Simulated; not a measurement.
# C3H8Mg: a spread of methods, bases and states

How do the results and run time of C3H8Mg respond when the settings are drawn wide?

The runs use an electronic-structure code, Gaussian basis; the settings change from run to run.

### 1 The relaxed structure

An earlier PBE0-D4/def2-TZVP relaxation fixed the geometry.

12 atoms, charge 0, spin multiplicity 1.

Atoms are counted from 1 here; the program's logs count them from 0.

Bond lengths: C1–C2 1.531 Å, C1–H5 1.095 Å, C1–H6 1.097 Å, C1–H7 1.095 Å, C2–Mg3 2.104 Å, C2–H8 1.098 Å, C2–H9 1.098 Å, Mg3–C4 2.089 Å, C4–H10 1.095 Å, C4–H11 1.095 Å, C4–H12 1.095 Å. Angles: C2–C1–H5 112.1°, C2–C1–H6 112.8°, C2–C1–H7 112.1°, H5–C1–H6 106.5°, H5–C1–H7 106.5°, H6–C1–H7 106.5°, C1–C2–Mg3 116.3°, C1–C2–H8 109.4°, C1–C2–H9 109.4°, Mg3–C2–H8 108.2°, Mg3–C2–H9 108.2°, H8–C2–H9 104.6°, C2–Mg3–C4 179.7°, Mg3–C4–H10 111.9°, Mg3–C4–H11 111.9°, Mg3–C4–H12 112.0°, H10–C4–H11 106.9°, H10–C4–H12 106.9° and more.

### 2 HSE06/aug-pcseg-2

This run has multiplicity 3, restricted open-shell orbitals, finite nuclei, high accuracy.

Input file in.yaml:

```yaml
crystal:
  periodic: [false, false, false]
  atoms:
    - {symbol: C, position_ang: [-1.336742, 1.586455, 0.777560]}
    - {symbol: C, position_ang: [-0.717261, 0.251692, 1.200160]}
    - {symbol: Mg, position_ang: [0.528282, -0.687384, -0.211503]}
    - {symbol: C, position_ang: [1.761859, -1.612621, -1.620881]}
    - {symbol: H, position_ang: [-1.960828, 1.485356, -0.116294]}
    - {symbol: H, position_ang: [-1.975037, 2.023899, 1.555321]}
    - {symbol: H, position_ang: [-0.575102, 2.336836, 0.541978]}
    - {symbol: H, position_ang: [-0.142439, 0.392397, 2.125145]}
    - {symbol: H, position_ang: [-1.515481, -0.451049, 1.473723]}
    - {symbol: H, position_ang: [2.447932, -0.901292, -2.093107]}
    - {symbol: H, position_ang: [1.183961, -2.079926, -2.425453]}
    - {symbol: H, position_ang: [2.377855, -2.399563, -1.172649]}
basis:
  gaussian: {orbitals: aug-pcseg-2, nuclear_model: gaussian}
magnetization: {spin_polarized: false, initial_magnetization: 2}
hamiltonian: {xc: {name: HSE06}}
accuracy: high
```

Launch:

```bash
dft run in.yaml --threads 4 --pin off --events-out ev --progress --plain --max-ram 10444MiB
```

Log:

```text
Functional definition: HSE06
  name "HSE06"
  cite "Heyd, Scuseria & Ernzerhof, J. Chem. Phys. 118, 8207 (2003) doi:10.1063/1.1564060"
  cite "Krukau, Vydrov, Izmaylov & Scuseria, J. Chem. Phys. 125, 224106 (2006) doi:10.1063/1.2404663"
  cite "Heyd & Scuseria, J. Chem. Phys. 120, 7274 (2004) doi:10.1063/1.1668634"
  cite "Ernzerhof & Perdew, J. Chem. Phys. 109, 3313 (1998) doi:10.1063/1.476928"
  cite "Perdew, Burke & Ernzerhof, Phys. Rev. Lett. 77, 3865 (1996) doi:10.1103/PhysRevLett.77.3865"
  parent pbe
  parameter a = 0.25
  parameter omega = 0.11/bohr
  # The whole range is PBE's own exchange, as in plane waves. The composition of these papers is wPBEh.
  exchange = pbe_x - a*pbe_x_sr(omega) + a*exact_x_sr(omega)
  correlation = pbe_c
5259 factors; integrals over basis functions are off by at most 3.5e-9 eV
227 factors; integrals over basis functions are off by at most 1.7e-9 eV
mean field evaluation 1: about -8660.7310 eV, gradient 7.5e1 eV
mean field evaluation 2: about -8660.7700 eV, gradient 7.5e1 eV
mean field evaluation 4: about -8673.5706 eV, gradient 2.1e1 eV
mean field evaluation 8: about -8675.6280 eV, gradient 7.2e-1 eV
mean field evaluation 16: about -8675.6358 eV, gradient 1.2e-2 eV
mean field evaluation 32: about -8513.0994 eV, gradient 1.1e2 eV
mean field evaluation 64: about -8672.9271 eV, gradient 7.8e0 eV
mean field -8675.63583928 eV, -318.8237365365 hartree, gradient 4.7e-8 eV, S^2 2.000000; 8 other end points of the search recorded, 0 dependent functions left out
reference -8675.63584724 eV, -318.8237368288 hartree; 20, 18 occupied and 330, 332 virtual orbitals, 5259 factors
Total energy: -8675.63584724 eV, -318.8237368288 hartree
```

It took 94 s on 4 threads of Arm Neoverse V2, shared host; peak memory 4.3 GiB.

### 3 SPW92/6-31++G**

This run has the search for lower states set to off.

Edit in.yaml of step 2 so:

```diff
@@ -16,5 +16,5 @@
 basis:
-  gaussian: {orbitals: aug-pcseg-2, nuclear_model: gaussian}
-magnetization: {spin_polarized: false, initial_magnetization: 2}
-hamiltonian: {xc: {name: HSE06}}
-accuracy: high
+  gaussian: {orbitals: "6-31++G**"}
+hamiltonian: {xc: {name: SPW92}}
+scf: {lower_state_search: off}
+output: {forces: true}
```

The command is unchanged.

Log (excerpt; [...] marks lines left out):

```text
Functional definition: SPW92
  name "SPW92"
  cite "Dirac, Proc. Camb. Phil. Soc. 26, 376 (1930) doi:10.1017/S0305004100016108"
  cite "Slater, Phys. Rev. 81, 385 (1951) doi:10.1103/PhysRev.81.385"
  cite "Perdew & Wang, Phys. Rev. B 45, 13244 (1992) doi:10.1103/PhysRevB.45.13244"
[...]
1308 factors; their error is unknown
[...]
mean field -8628.01681029 eV, -317.0737694982 hartree, gradient 7.0e-6 eV, S^2 0.000000; 0 other end points of the search recorded, 0 dependent functions left out
[...]
reference -8628.01689494 eV, -317.0737726091 hartree; 19, 19 occupied and 109, 109 virtual orbitals, 1308 factors
Total energy: -8628.01689494 eV, -317.0737726091 hartree
Atom 0 at    -1.336742     1.586455     0.777560 Å, force     0.254116    -0.473458     0.077073 eV/Å
Atom 1 at    -0.717261     0.251692     1.200160 Å, force    -0.016913     0.296988    -0.348147 eV/Å
[...]
Atom 4 at    -1.960828     1.485356    -0.116294 Å, force    -0.228891    -0.023248    -0.323131 eV/Å
Atom 5 at    -1.975037     2.023899     1.555321 Å, force    -0.236208     0.156746     0.294917 eV/Å
Atom 6 at    -0.575102     2.336836     0.541978 Å, force     0.265997     0.280762    -0.088148 eV/Å
Atom 7 at    -0.142439     0.392397     2.125145 Å, force     0.235718     0.021369     0.299666 eV/Å
Atom 8 at    -1.515481    -0.451049     1.473723 Å, force    -0.252716    -0.278292     0.068184 eV/Å
Atom 9 at     2.447932    -0.901292    -2.093107 Å, force     0.215465     0.270590    -0.135573 eV/Å
Atom 10 at     1.183961    -2.079926    -2.425453 Å, force    -0.230779    -0.145205    -0.252472 eV/Å
Atom 11 at     2.377855    -2.399563    -1.172649 Å, force     0.189541    -0.256990     0.190366 eV/Å
Dipole moment:    -0.007157    -0.013186     0.032983 e Å
Checks for a lower state left out: stability, starts, cluster_reference, orbital_swaps, neighbouring_geometries, increment
```

Run time: 0.6 s. Hardware: 4 threads of Arm Neoverse V2, shared host.

Largest force 0.543 eV/Å, dipole 0.17 D.

### 4 BLYP/def2-TZVPP

This run has charge +1, multiplicity 2, high accuracy.

Edit in.yaml of step 3 so:

```diff
@@ -16,5 +16,6 @@
 basis:
-  gaussian: {orbitals: "6-31++G**"}
-hamiltonian: {xc: {name: SPW92}}
-scf: {lower_state_search: off}
-output: {forces: true}
+  gaussian: {orbitals: def2-TZVPP}
+total_charge: 1
+magnetization: {spin_polarized: true, initial_magnetization: 1}
+hamiltonian: {xc: {name: BLYP}}
+accuracy: high
```

Launched as before.

Log:

```text
Functional definition: BLYP
  name "BLYP"
  cite "Becke, Phys. Rev. A 38, 3098 (1988) doi:10.1103/PhysRevA.38.3098"
  cite "Lee, Yang & Parr, Phys. Rev. B 37, 785 (1988) doi:10.1103/PhysRevB.37.785"
  parameter beta = 0.0042
  parameter a = 0.04918
  parameter b = 0.132
  parameter c = 0.2533
  parameter d = 0.349
  exchange = b88_x(beta = beta)
  correlation = lyp_c(a = a, b = b, c = c, d = d)
4329 factors; integrals over basis functions are off by at most 1.5e-7 eV
mean field evaluation 1: about -8644.2492 eV, gradient 8.1e1 eV
mean field evaluation 2: about -8476.7314 eV, gradient 1.4e2 eV
mean field evaluation 4: about -8666.3864 eV, gradient 4.4e1 eV
mean field evaluation 8: about -8677.1956 eV, gradient 1.2e0 eV
mean field evaluation 16: about -8677.2074 eV, gradient 2.9e-4 eV
mean field evaluation 32: about -8676.1875 eV, gradient 6.2e-1 eV
mean field -8677.20736838 eV, -318.8814891656 hartree, gradient 5.0e-8 eV, S^2 0.758254; 1 other end points of the search recorded, 0 dependent functions left out
reference -8677.20743907 eV, -318.8814917632 hartree; 19, 18 occupied and 218, 219 virtual orbitals, 4329 factors
Total energy: -8677.20743907 eV, -318.8814917632 hartree
```

Wall time 13 s (4 threads of Arm Neoverse V2, shared host); peak memory 1.4 GiB.

⟨S²⟩ 0.758.

### 5 B3LYP/def2-SVPD

Set apart from the defaults: a grid of angular degree 23, D4 dispersion.

Edit in.yaml of step 4 so:

```diff
@@ -16,6 +16,4 @@
 basis:
-  gaussian: {orbitals: def2-TZVPP}
-total_charge: 1
-magnetization: {spin_polarized: true, initial_magnetization: 1}
-hamiltonian: {xc: {name: BLYP}}
-accuracy: high
+  gaussian: {orbitals: def2-SVPD, final_grid: {core_spheres: 8, valence_spheres: 7, degree: 23}}
+hamiltonian: {xc: {name: B3LYP}, dispersion: d4}
+output: {forces: true}
```

The command is unchanged.

Log (excerpt; [...] marks lines left out):

```text
Functional definition: B3LYP
  name "B3LYP"
  cite "Stephens, Devlin, Chabalowski & Frisch, J. Phys. Chem. 98, 11623 (1994) doi:10.1021/j100096a001"
  cite "Becke, Phys. Rev. A 38, 3098 (1988) doi:10.1103/PhysRevA.38.3098"
  cite "Lee, Yang & Parr, Phys. Rev. B 37, 785 (1988) doi:10.1103/PhysRevB.37.785"
  cite "Vosko, Wilk & Nusair, Can. J. Phys. 58, 1200 (1980) doi:10.1139/p80-159"
[...]
1227 factors; their error is unknown
[...]
mean field -8682.21376722 eV, -319.0654709296 hartree, gradient 5.1e-5 eV, S^2 0.000000; 0 other end points of the search recorded, 0 dependent functions left out
[...]
reference -8682.21408732 eV, -319.0654826929 hartree; 19, 19 occupied and 126, 126 virtual orbitals, 1227 factors
Total energy: -8682.46851952 eV, -319.0748329039 hartree
Atom 0 at    -1.336742     1.586455     0.777560 Å, force    -0.000918    -0.005145     0.008837 eV/Å
[...]
Atom 2 at     0.528282    -0.687384    -0.211503 Å, force     0.001938    -0.003785     0.001580 eV/Å
Atom 3 at     1.761859    -1.612621    -1.620881 Å, force    -0.124179     0.088242     0.142581 eV/Å
Atom 4 at    -1.960828     1.485356    -0.116294 Å, force    -0.142543    -0.017658    -0.202085 eV/Å
Atom 5 at    -1.975037     2.023899     1.555321 Å, force    -0.137361     0.088471     0.175007 eV/Å
Atom 6 at    -0.575102     2.336836     0.541978 Å, force     0.168275     0.173666    -0.054002 eV/Å
Atom 7 at    -0.142439     0.392397     2.125145 Å, force     0.128342     0.031987     0.214049 eV/Å
Atom 8 at    -1.515481    -0.451049     1.473723 Å, force    -0.183592    -0.159205     0.066655 eV/Å
Atom 9 at     2.447932    -0.901292    -2.093107 Å, force     0.182055     0.171635    -0.129432 eV/Å
Atom 10 at     1.183961    -2.079926    -2.425453 Å, force    -0.134385    -0.124490    -0.213954 eV/Å
Atom 11 at     2.377855    -2.399563    -1.172649 Å, force     0.162858    -0.202211     0.103047 eV/Å
Dipole moment:    -0.000054    -0.025331     0.034128 e Å
```

Wall time 1.1 s (4 threads of Arm Neoverse V2, shared host).

Largest force 0.282 eV/Å, dipole 0.20 D.

### 6 BLYP/x2c-TZVPPall

Set apart from the defaults: a point charge of 2.00 e beside it, D3(BJ) dispersion, high accuracy.

Edit in.yaml of step 5 so:

```diff
@@ -16,4 +16,4 @@
 basis:
-  gaussian: {orbitals: def2-SVPD, final_grid: {core_spheres: 8, valence_spheres: 7, degree: 23}}
-hamiltonian: {xc: {name: B3LYP}, dispersion: d4}
-output: {forces: true}
+  gaussian: {orbitals: x2c-TZVPPall, point_charges: [{charge: 2.00, position_ang: [6.678, -0.426, -0.516]}]}
+hamiltonian: {xc: {name: BLYP}, dispersion: d3bj}
+accuracy: high
```

Launched as before.

Log:

```text
Functional definition: BLYP
  name "BLYP"
  cite "Becke, Phys. Rev. A 38, 3098 (1988) doi:10.1103/PhysRevA.38.3098"
  cite "Lee, Yang & Parr, Phys. Rev. B 37, 785 (1988) doi:10.1103/PhysRevB.37.785"
  parameter beta = 0.0042
  parameter a = 0.04918
  parameter b = 0.132
  parameter c = 0.2533
  parameter d = 0.349
  exchange = b88_x(beta = beta)
  correlation = lyp_c(a = a, b = b, c = c, d = d)
4333 factors; integrals over basis functions are off by at most 1.3e-7 eV
mean field evaluation 1: about -8667.1927 eV, gradient 1.1e2 eV
mean field evaluation 2: about -8544.2309 eV, gradient 1.9e2 eV
mean field evaluation 4: about -8691.5549 eV, gradient 3.7e1 eV
mean field evaluation 8: about -8694.8645 eV, gradient 9.2e-1 eV
mean field evaluation 16: about -8694.8658 eV, gradient 3.3e-5 eV
mean field -8694.86582161 eV, -319.5304253526 hartree, gradient 2.5e-8 eV, S^2 0.000000; 0 other end points of the search recorded, 0 dependent functions left out
reference -8694.86589139 eV, -319.5304279167 hartree; 19, 19 occupied and 218, 218 virtual orbitals, 4333 factors
Total energy: -8695.27486000 eV, -319.5454572359 hartree
Relativity: scalar
```

Wall time 9 s (4 threads of Arm Neoverse V2, shared host); peak memory 1.3 GiB.

### 7 wB97/def2-mTZVPP

Set apart from the defaults: charge +1, multiplicity 2, coordinates scaled by 0.92, relativity set to scalar, the search for lower states set to off.

Input file in.yaml:

```yaml
crystal:
  periodic: [false, false, false]
  atoms:
    - {symbol: C, position_ang: [-1.229802, 1.459539, 0.715355]}
    - {symbol: C, position_ang: [-0.659880, 0.231557, 1.104148]}
    - {symbol: Mg, position_ang: [0.486020, -0.632394, -0.194583]}
    - {symbol: C, position_ang: [1.620910, -1.483611, -1.491211]}
    - {symbol: H, position_ang: [-1.803962, 1.366528, -0.106990]}
    - {symbol: H, position_ang: [-1.817034, 1.861987, 1.430895]}
    - {symbol: H, position_ang: [-0.529094, 2.149889, 0.498620]}
    - {symbol: H, position_ang: [-0.131044, 0.361005, 1.955134]}
    - {symbol: H, position_ang: [-1.394243, -0.414965, 1.355825]}
    - {symbol: H, position_ang: [2.252097, -0.829188, -1.925658]}
    - {symbol: H, position_ang: [1.089244, -1.913532, -2.231416]}
    - {symbol: H, position_ang: [2.187627, -2.207598, -1.078837]}
basis:
  gaussian: {orbitals: def2-mTZVPP}
total_charge: 1
magnetization: {spin_polarized: true, initial_magnetization: 1}
hamiltonian: {xc: {name: wB97}, pseudopotentials: {relativity: scalar}}
scf: {lower_state_search: off}
output: {forces: true}
```

The command is unchanged.

Log (excerpt; [...] marks lines left out):

```text
Functional definition: wB97
  name "wB97"
  cite "Chai & Head-Gordon, J. Chem. Phys. 128, 084106 (2008) doi:10.1063/1.2834918"
  cite "Becke, J. Chem. Phys. 107, 8554 (1997) doi:10.1063/1.475007"
[...]
  # The coefficients of nought are those of the uniform gas.
[...]
      + integral(e_c_pw_opposite_spin*poly(b97_u_opposite, 1, cos1, cos2, cos3, cos4))
[...]
1201 factors; their error is unknown
369 factors; integrals over basis functions are off by at most 2.8e-5 eV
[...]
mean field -8684.00134088 eV, -319.1311630497 hartree, gradient 9.7e-6 eV, S^2 0.768251; 0 other end points of the search recorded, 0 dependent functions left out
[...]
reference -8684.00133098 eV, -319.1311626861 hartree; 19, 18 occupied and 92, 93 virtual orbitals, 1201 factors
Total energy: -8684.00133098 eV, -319.1311626861 hartree
Relativity: scalar
[...]
Atom 4 at    -1.803962     1.366528    -0.106990 Å, force    -2.471948    -0.210272    -2.998400 eV/Å
Atom 5 at    -1.817034     1.861987     1.430895 Å, force    -2.208618     1.274498     3.000542 eV/Å
Atom 6 at    -0.529094     2.149889     0.498620 Å, force     2.549660     2.875430    -0.613171 eV/Å
Atom 7 at    -0.131044     0.361005     1.955134 Å, force     3.054035     0.051694     2.715298 eV/Å
Atom 8 at    -1.394243    -0.414965     1.355825 Å, force    -2.404945    -3.301847     0.125364 eV/Å
Atom 9 at     2.252097    -0.829188    -1.925658 Å, force     2.257736     2.673243    -1.468072 eV/Å
Atom 10 at     1.089244    -1.913532    -2.231416 Å, force    -2.247193    -1.524307    -2.650467 eV/Å
Atom 11 at     2.187627    -2.207598    -1.078837 Å, force     2.001643    -2.659800     1.820849 eV/Å
Dipole moment:    -0.210201     0.075955     0.346678 e Å
Checks for a lower state left out: stability, starts, cluster_reference, orbital_swaps, neighbouring_geometries, increment
```

Run time: 2.8 s. Hardware: 4 threads of Arm Neoverse V2, shared host.

Largest force 4.087 eV/Å, ⟨S²⟩ 0.768.

### 8 r2SCANh/aug-cc-pVTZ

Input file in.yaml:

```yaml
crystal:
  periodic: [false, false, false]
  atoms:
    - {symbol: C, position_ang: [-1.336742, 1.586455, 0.777560]}
    - {symbol: C, position_ang: [-0.717261, 0.251692, 1.200160]}
    - {symbol: Mg, position_ang: [0.528282, -0.687384, -0.211503]}
    - {symbol: C, position_ang: [1.761859, -1.612621, -1.620881]}
    - {symbol: H, position_ang: [-1.960828, 1.485356, -0.116294]}
    - {symbol: H, position_ang: [-1.975037, 2.023899, 1.555321]}
    - {symbol: H, position_ang: [-0.575102, 2.336836, 0.541978]}
    - {symbol: H, position_ang: [-0.142439, 0.392397, 2.125145]}
    - {symbol: H, position_ang: [-1.515481, -0.451049, 1.473723]}
    - {symbol: H, position_ang: [2.447932, -0.901292, -2.093107]}
    - {symbol: H, position_ang: [1.183961, -2.079926, -2.425453]}
    - {symbol: H, position_ang: [2.377855, -2.399563, -1.172649]}
basis:
  gaussian: {orbitals: aug-cc-pVTZ}
hamiltonian: {xc: {name: r2SCANh}}
output: {forces: true}
```

The command is unchanged.

Log (excerpt; [...] marks lines left out):

```text
Functional definition: r2SCANh
  name "r2SCANh"
  cite "Bursch, Neugebauer, Ehlert & Grimme, J. Chem. Phys. 156, 134105 (2022) doi:10.1063/5.0086040"
  cite "Furness, Kaplan, Ning, Perdew & Sun, J. Phys. Chem. Lett. 11, 8208 (2020) doi:10.1021/acs.jpclett.0c02405"
  cite "Furness, Kaplan, Ning, Perdew & Sun, J. Phys. Chem. Lett. 11, 9248 (2020) doi:10.1021/acs.jpclett.0c03077"
  parent r2scan
[...]
1451 factors; their error is unknown
[...]
mean field -8683.81235121 eV, -319.1242178075 hartree, gradient 1.9e-5 eV, S^2 0.000000; 0 other end points of the search recorded, 0 dependent functions left out
[...]
reference -8683.81237676 eV, -319.1242187465 hartree; 19, 19 occupied and 353, 353 virtual orbitals, 1451 factors
Total energy: -8683.81237676 eV, -319.1242187465 hartree
Atom 0 at    -1.336742     1.586455     0.777560 Å, force    -0.070957     0.136218    -0.027097 eV/Å
[...]
Atom 2 at     0.528282    -0.687384    -0.211503 Å, force     0.006743    -0.005643    -0.007534 eV/Å
Atom 3 at     1.761859    -1.612621    -1.620881 Å, force     0.015334    -0.011058    -0.018098 eV/Å
Atom 4 at    -1.960828     1.485356    -0.116294 Å, force     0.048277     0.010435     0.069510 eV/Å
Atom 5 at    -1.975037     2.023899     1.555321 Å, force     0.042055    -0.021638    -0.060168 eV/Å
Atom 6 at    -0.575102     2.336836     0.541978 Å, force    -0.061111    -0.056862     0.017486 eV/Å
Atom 7 at    -0.142439     0.392397     2.125145 Å, force    -0.053158    -0.002363    -0.044644 eV/Å
Atom 8 at    -1.515481    -0.451049     1.473723 Å, force     0.041188     0.055635     0.000444 eV/Å
Atom 9 at     2.447932    -0.901292    -2.093107 Å, force    -0.042941    -0.069716     0.022976 eV/Å
Atom 10 at     1.183961    -2.079926    -2.425453 Å, force     0.061994     0.028421     0.050528 eV/Å
Atom 11 at     2.377855    -2.399563    -1.172649 Å, force    -0.037437     0.054893    -0.051901 eV/Å
Dipole moment:     0.002409    -0.028515     0.033193 e Å
```

Wall time 9.5 s (4 threads of Arm Neoverse V2, shared host); peak memory 1.4 GiB.

Largest force 0.156 eV/Å, dipole 0.21 D.

### 9 LC-wPBE/def2-SVPD

Set apart from the defaults: the search for lower states set to light.

Edit in.yaml of step 8 so:

```diff
@@ -16,4 +16,4 @@
 basis:
-  gaussian: {orbitals: aug-cc-pVTZ}
-hamiltonian: {xc: {name: r2SCANh}}
-output: {forces: true}
+  gaussian: {orbitals: def2-SVPD}
+hamiltonian: {xc: {name: LC-wPBE}}
+scf: {lower_state_search: light}
```

Launched as before.

Log (excerpt; [...] marks lines left out):

```text
Functional definition: LC-wPBE
  name "LC-wPBE"
  cite "Vydrov & Scuseria, J. Chem. Phys. 125, 234109 (2006) doi:10.1063/1.2409292"
  cite "Heyd & Scuseria, J. Chem. Phys. 120, 7274 (2004) doi:10.1063/1.1668634"
  cite "Ernzerhof & Perdew, J. Chem. Phys. 109, 3313 (1998) doi:10.1063/1.476928"
  cite "Perdew, Burke & Ernzerhof, Phys. Rev. Lett. 77, 3865 (1996) doi:10.1103/PhysRevLett.77.3865"
  parent pbe
[...]
1227 factors; their error is unknown
646 factors; integrals over basis functions are off by at most 2.5e-5 eV
[...]
mean field -8677.47384302 eV, -318.8912819279 hartree, gradient 3.5e-5 eV, S^2 0.000000; 0 other end points of the search recorded, 0 dependent functions left out
reference -8677.47384303 eV, -318.8912819283 hartree; 19, 19 occupied and 126, 126 virtual orbitals, 1227 factors
Total energy: -8677.47384303 eV, -318.8912819283 hartree
```

Wall time 1.3 s (4 threads of Arm Neoverse V2, shared host).

### 10 The runs in one table

```tsv
level	charge	multiplicity	geometry	functions	energy (eV)	time
HSE06/aug-pcseg-2	0	3	relaxed	350	-8675.636	94 s
SPW92/6-31++G**	0	1	relaxed	124	-8628.017	0.6 s
BLYP/def2-TZVPP	1	2	relaxed	237	-8677.207	13 s
B3LYP/def2-SVPD	0	1	relaxed	145	-8682.469	1.1 s
BLYP/x2c-TZVPPall	0	1	relaxed, point charge	237	-8695.275	9 s
wB97/def2-mTZVPP	1	2	scaled	111	-8684.001	2.8 s
r2SCANh/aug-cc-pVTZ	0	1	relaxed	372	-8683.812	9.5 s
LC-wPBE/def2-SVPD	0	1	relaxed	145	-8677.474	1.3 s
```

### 11 Outcome

| quantity | value |
| --- | --- |
| runs | 8 |
| quickest | SPW92/6-31++G**, 0.6 s |
| slowest | HSE06/aug-pcseg-2, 94 s |
| spread of total energies, same state and geometry | 55.8 eV |
| dipole, same state and geometry | 0.17 to 0.21 D |

HSE06/aug-pcseg-2 took 156 times as long as SPW92/6-31++G**. The totals spread over 56 eV; they can't be compared across methods or bases. At the PBE0-D4/def2-TZVP geometry and in the same state, other levels leave forces up to 0.54 eV/Å (SPW92/6-31++G**).
